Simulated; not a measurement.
# ScB2: response to strain

Aim: deform ScB2 (equal xy, yz and zx engineering shear strains of -2 %) and compute stress, forces and field gradients with LAPW, PAW and all-electron datasets made for the crystal.

Method: DFT PBEsol, scalar-relativistic.

### 1 The starting structure

It takes space group P6/mmm (No. 191, hexagonal). The conventional cell has a = 3.150 Å, b = 3.150 Å, c = 3.520 Å, α = 90.00°, β = 90.00°, γ = 120.00°. Sc (site symmetry 6/mmm) has 12 B at 2.53 Å in its first shell of neighbours. B (site symmetry -6m2) has 3 B at 1.82 Å and 6 Sc at 2.53 Å in its first shell of neighbours.

Coordinates:

```cif
data_structure
_symmetry_space_group_name_H-M 'P6/mmm'
_symmetry_Int_Tables_number 191
_cell_length_a 3.1500
_cell_length_b 3.1500
_cell_length_c 3.5200
_cell_angle_alpha 90.000
_cell_angle_beta 90.000
_cell_angle_gamma 120.000
_cell_volume 30.25
loop_
_atom_site_label
_atom_site_type_symbol
_atom_site_symmetry_multiplicity
_atom_site_Wyckoff_symbol
_atom_site_fract_x
_atom_site_fract_y
_atom_site_fract_z
_atom_site_occupancy
Sc1 Sc 1 a 0.00000 0.00000 0.00000 1
B1 B 2 d 0.33333 0.66667 0.50000 1
```

The file gives the conventional cell by its symmetry; the runs use the cell typed in the input.

Atoms are numbered in the order of the input: Sc1, B2, B3.

### 2 The deformed structure

Space group P6/mmm before, P-1 after.

### 3 LAPW, all electrons

Contents of input.yaml:

```yaml
crystal:
  lattice:
    - [3.1499999905, -0.0314999999, -0.0314999999]
    - [-1.6022797954, 2.7437300136, -0.0115298002]
    - [-0.0352, -0.0352, 3.52]
  atoms:
    - { symbol: Sc, position: [0.0, 0.0, 0.0] }
    - { symbol: B, position: [0.3333333333, 0.6666666667, 0.5] }
    - { symbol: B, position: [0.6666666667, 0.3333333333, 0.5] }
kpoints:
  mp_grid: { grid: [12, 12, 9] }
  band_path:
    path:
      - [0.0, 0.0, 0.0]
      - [0.0, 0.0, 0.5]
      - [-0.5, 0.5, 0.0]
      - [0.0, 0.0, 0.0]
      - [0.0, -0.5, 0.0]
      - [-0.5, 0.0, 0.5]
      - [0.0, 0.0, 0.0]
      - [-0.5, 0.0, 0.0]
      - [0.0, -0.5, 0.5]
    npoints: 5
scf:
  occupations: { method: fermi_dirac, width: 0.03 }
hamiltonian:
  xc: pbesol
  pseudopotentials: { kind: all_electron, lapw: { basis_error: 0.001 } }
output:
  forces: true
  stress: true
  eigenvalues: true
```

Launch:

```bash
$ dft run input.yaml --threads 1 --pin off --max-ram 4096MiB --backend cpu --events-out ev --progress --plain --runs-dir out
```

Output, shortened:

```text
LAPW: plane waves up to 8.714 Å⁻¹, error target 1.0e-3 eV per atom; small_component_spin mean_spin; B in spheres of 0.902 Å, 5 of its electrons in bands, Dirac shells []; Sc in spheres of 1.264 Å, 17 of its electrons in bands, Dirac shells []
[...]
Pseudopotentials: kind: all_electron
Pseudopotential: Sc, LAPW, valence charge 17, Koelling and Harmon's equation, gaussian nucleus
Pseudopotential: B, LAPW, valence charge 5, Koelling and Harmon's equation, gaussian nucleus
Functional definition: PBEsol
[...]
Crystal: 3 atoms, lattice volume = 30.239 Å³
Basis set: ecut = 289.3021832418966 eV, 351 PW (Γ), exchange–correlation at level 2
Bands: 18, of which v1, the nominal top of the filled ones, is band 14 counted from 1 (13 counted from 0)
Symmetry: 2 space group operations
Space group: P-1 (ITA 2), of the structure as read, at distance tolerance 3.1e-5 Å
k-points: 650 of 1296
[...]
SCF iter   1: F=—  HF=-22120.928675 eV  |F-HF|=—  |Δ(HF+E_count)|=         —  Δρ=7.50e-2  dr2=3.38e0  ethr=1.25e-2  ⟨swp⟩=2.0  Hψ=76332  notcnv=0
[...]
the basis was enlarged: its passes take 54.4 KiB over the memory plan, 1 of 1 planned eigensolver slots
[...]
SCF iter   7: F=-22119.676380 eV  HF=-22119.676380 eV  |F-HF|=3.86e-8  |Δ(HF+E_count)|=   4.82e-6  Δρ=1.47e-5  dr2=8.65e-8  ethr=1.08e-8  ⟨swp⟩=3.0  Hψ=34078  notcnv=0
[...]
NSCF: frozen V_eff on 41 k-points
SCF converged after 7 iterations
Free energy (F): -22119.676380 eV
[...]
E sigma→0 (E₀):  -22119.675339 eV
Entropy (-TS):   -0.002082 eV (-0.694 meV/atom)
Fermi energy:    12.353444 eV
[...]
--- Forces (eV/Å), atoms counted from 1 ---
  atom   1  Sc     0.00000000     0.00000000     0.00000000
  atom   2  B     -0.03256923     0.00447221    -0.00590292
  atom   3  B      0.03256923    -0.00447221     0.00590292
[...]
--- Stress (GPa, compression-positive) ---
       -4.700704       4.565840       3.737913
        4.565840      -4.735040       3.731350
        3.737913       3.731350      -4.424805
  P = ⅓ Tr σ = -4.6202 GPa (-46.202 kbar)
--- Band table (eV; the first three rows and the last of 650) ---
  k-point 0: bands = ["-368.4590", "-368.4316", "-368.4284", "-158.8006", "-158.7900", "-35.6880", "-14.5106", "-14.2050", "-14.1903", "0.7856", "10.8010", "11.3771", "11.5505", "11.9075", "16.3901", "16.4268", "17.1923", "17.2604"]
[...]
```

Run time: 29 s. Hardware: 1 thread of AMD EPYC 9R45 (Zen 5), shared host; peak memory 1.2 GiB.

Result: pressure -4.62 GPa; no gap; largest force 0.033 eV/Å.

### 4 Frozen-core PAW

Contents of input.yaml:

```yaml
crystal:
  lattice:
    - [3.1499999905, -0.0314999999, -0.0314999999]
    - [-1.6022797954, 2.7437300136, -0.0115298002]
    - [-0.0352, -0.0352, 3.52]
  atoms:
    - { symbol: Sc, position: [0.0, 0.0, 0.0] }
    - { symbol: B, position: [0.3333333333, 0.6666666667, 0.5] }
    - { symbol: B, position: [0.6666666667, 0.3333333333, 0.5] }
kpoints:
  mp_grid: { grid: [12, 12, 9] }
scf:
  occupations: { method: fermi_dirac, width: 0.03 }
hamiltonian:
  xc: pbesol
  pseudopotentials: { kind: paw }
output:
  forces: true
  stress: true
  eigenvalues: true
  efg: { contact_densities: true }
```

Launch:

```bash
$ dft run input.yaml --threads 1 --pin off --max-ram 4096MiB --backend cpu --events-out ev --progress --plain --runs-dir out
```

Output, shortened:

```text
[...]
Pseudopotentials: kind: paw
Pseudopotential: Sc, paw, valence charge 11, recommended cutoff 420 eV (normal)
Pseudopotential: B, paw, valence charge 3, recommended cutoff 420 eV (normal)
Functional definition: PBEsol
[...]
Crystal: 3 atoms, lattice volume = 30.239 Å³
Basis set: ecut = 420 eV, 567 PW (Γ), exchange–correlation on 48×48×48 points (8 copies of the dense FFT grid, shifted against one another)
Bands: 13, of which v1, the nominal top of the filled ones, is band 9 counted from 1 (8 counted from 0)
Symmetry: 2 space group operations
Space group: P-1 (ITA 2), of the structure as read, at distance tolerance 3.1e-5 Å
k-points: 650 of 1296
[...]
SCF iter   1: F=—  HF=-2419.361112 eV  |F-HF|=—  |Δ(HF+E_count)|=         —  Δρ=3.84e-3  dr2=3.83e-3  ethr=1.77e-3  ⟨swp⟩=4.2  Hψ=39362  notcnv=0
[...]
--- Stress (GPa, compression-positive) ---
       -4.668741       4.566312       3.735961
        4.566312      -4.702716       3.729375
        3.735961       3.729375      -4.462378
  P = ⅓ Tr σ = -4.6113 GPa (-46.113 kbar)
--- PAW observables at the nuclei: V_zz in 10²¹ V/m², potentials from the cell's mean, atoms counted from 1 ---
  atom   1  Sc V_zz =    +1.767413   η = 0.5861   by run symmetry: allowed
            electrostatic potential = -2372.466135 V   contact ρ = 48425.747056 e/Å³
  atom   2  B  V_zz =    +0.541405   η = 0.3178   by run symmetry: allowed
            electrostatic potential = -328.845436 V   contact ρ = 481.572319 e/Å³
  atom   3  B  V_zz =    +0.541405   η = 0.3178   by run symmetry: allowed
            electrostatic potential = -328.845436 V   contact ρ = 481.572319 e/Å³
--- Band table (eV; the first three rows and the last of 650) ---
  k-point 0: bands = ["-36.0870", "-14.9142", "-14.6067", "-14.5920", "0.3814", "10.3971", "10.9752", "11.1485", "11.5050", "15.9880", "16.0246", "16.7906", "16.8589"]
[...]
```

Wall time 5.4 s (1 thread of AMD EPYC 9R45 (Zen 5), shared host); peak memory 0.61 GiB.

This run gives: pressure -4.61 GPa; no gap; largest force 0.033 eV/Å; Vzz Sc1 1.77 (η = 0.59), B2 0.54 (η = 0.32) (10²¹ V/m²).

### 5 Datasets made for this crystal

Edit input.yaml of step 4 so:

```diff
@@ -15,3 +15,3 @@
   xc: pbesol
-  pseudopotentials: { kind: paw }
+  pseudopotentials: { kind: all_electron, datasets: crystal }
 output:
```

Launch:

```bash
$ dft run input.yaml --threads 1 --pin off --max-ram 4096MiB --backend cpu --events-out ev --progress --plain --runs-dir out
```

Output, shortened:

```text
[...]
Pseudopotentials: kind: all_electron
Pseudopotential: Sc, paw, valence charge 11, recommended cutoff 320 eV (normal), Koelling and Harmon's equation, gaussian nucleus
Pseudopotential: B, paw, valence charge 3, recommended cutoff 320 eV (normal), Koelling and Harmon's equation, gaussian nucleus
Functional definition: PBEsol
[...]
Crystal: 3 atoms, lattice volume = 30.239 Å³
Basis set: ecut = 320 eV, 389 PW (Γ), exchange–correlation on 40×40×48 points (8 copies of the dense FFT grid, shifted against one another)
Bands: 13, of which v1, the nominal top of the filled ones, is band 9 counted from 1 (8 counted from 0)
Symmetry: 2 space group operations
Space group: P-1 (ITA 2), of the structure as read, at distance tolerance 3.1e-5 Å
k-points: 650 of 1296
[...]
  atom   3  B      0.03250750    -0.00447923     0.00590067
[...]
--- Stress (GPa, compression-positive) ---
       -4.698871       4.566057       3.737995
        4.566057      -4.733074       3.731473
        3.737995       3.731473      -4.424071
  P = ⅓ Tr σ = -4.6187 GPa (-46.187 kbar)
--- PAW observables at the nuclei: V_zz in 10²¹ V/m², potentials from the cell's mean, atoms counted from 1 ---
  atom   1  Sc V_zz =    +1.789903   η = 0.6057   by run symmetry: allowed
            electrostatic potential = -2371.031612 V   contact ρ = 48471.091254 e/Å³
  atom   2  B  V_zz =    +0.566244   η = 0.3021   by run symmetry: allowed
            electrostatic potential = -328.128503 V   contact ρ = 481.596357 e/Å³
  atom   3  B  V_zz =    +0.566244   η = 0.3021   by run symmetry: allowed
            electrostatic potential = -328.128503 V   contact ρ = 481.596357 e/Å³
--- Band table (eV; the first three rows and the last of 650) ---
  k-point 0: bands = ["-35.6881", "-14.5105", "-14.2052", "-14.1906", "0.7857", "10.8010", "11.3770", "11.5504", "11.9075", "16.3900", "16.4266"]
[...]
```

Wall time 23 s (1 thread of AMD EPYC 9R45 (Zen 5), shared host); peak memory 1.1 GiB.

In short: pressure -4.62 GPa; no gap; largest force 0.033 eV/Å; Vzz Sc1 1.79 (η = 0.61), B2 0.57 (η = 0.30) (10²¹ V/m²).

### 6 Stress and forces compared

Stress (GPa, compression positive):

| method | xx | yy | zz | yz | xz | xy |
| --- | --- | --- | --- | --- | --- | --- |
| LAPW | -4.70 | -4.74 | -4.42 | 3.73 | 3.74 | 4.57 |
| PAW | -4.67 | -4.70 | -4.46 | 3.73 | 3.74 | 4.57 |
| crystal datasets | -4.70 | -4.73 | -4.42 | 3.73 | 3.74 | 4.57 |

Forces (eV/Å):

```
atom  LAPW x  LAPW y  LAPW z   PAW x   PAW y   PAW z  crystal datasets x  crystal datasets y  crystal datasets z
 Sc1   0.000   0.000   0.000   0.000   0.000   0.000               0.000               0.000               0.000
  B2  -0.033   0.004  -0.006  -0.032   0.004  -0.006              -0.033               0.004              -0.006
  B3   0.033  -0.004   0.006   0.032  -0.004   0.006               0.033              -0.004               0.006
```

| method | pressure (GPa) | largest force (eV/Å) | Vzz Sc1 (10²¹ V/m²) | Vzz B2 (10²¹ V/m²) | SCF cycles, by the record's count |
| --- | --- | --- | --- | --- | --- |
| LAPW | -4.62 | 0.033 | – | – | 7 |
| PAW | -4.61 | 0.033 | 1.77 | 0.54 | 6 |
| crystal datasets | -4.62 | 0.033 | 1.79 | 0.57 | 10 |

### 7 What came out

```
                                 quantity                                              value
                                 pressure  LAPW -4.62, PAW -4.61, crystal datasets -4.62 GPa
largest shear or deviatoric stress (LAPW)                                           4.57 GPa
```

In words: The largest part of the stress beyond the pressure is 4.57 GPa in size, in the xy component; the atoms are carried along and not relaxed. No run of the undeformed cell stands beside it, so pressure and stress hold what the given cell had before the change, as far as its symmetry allows. PAW: stress within 0.04 GPa of LAPW, forces within 1 meV/Å. Crystal datasets: stress within 0.01 GPa of LAPW, forces within 1 meV/Å.
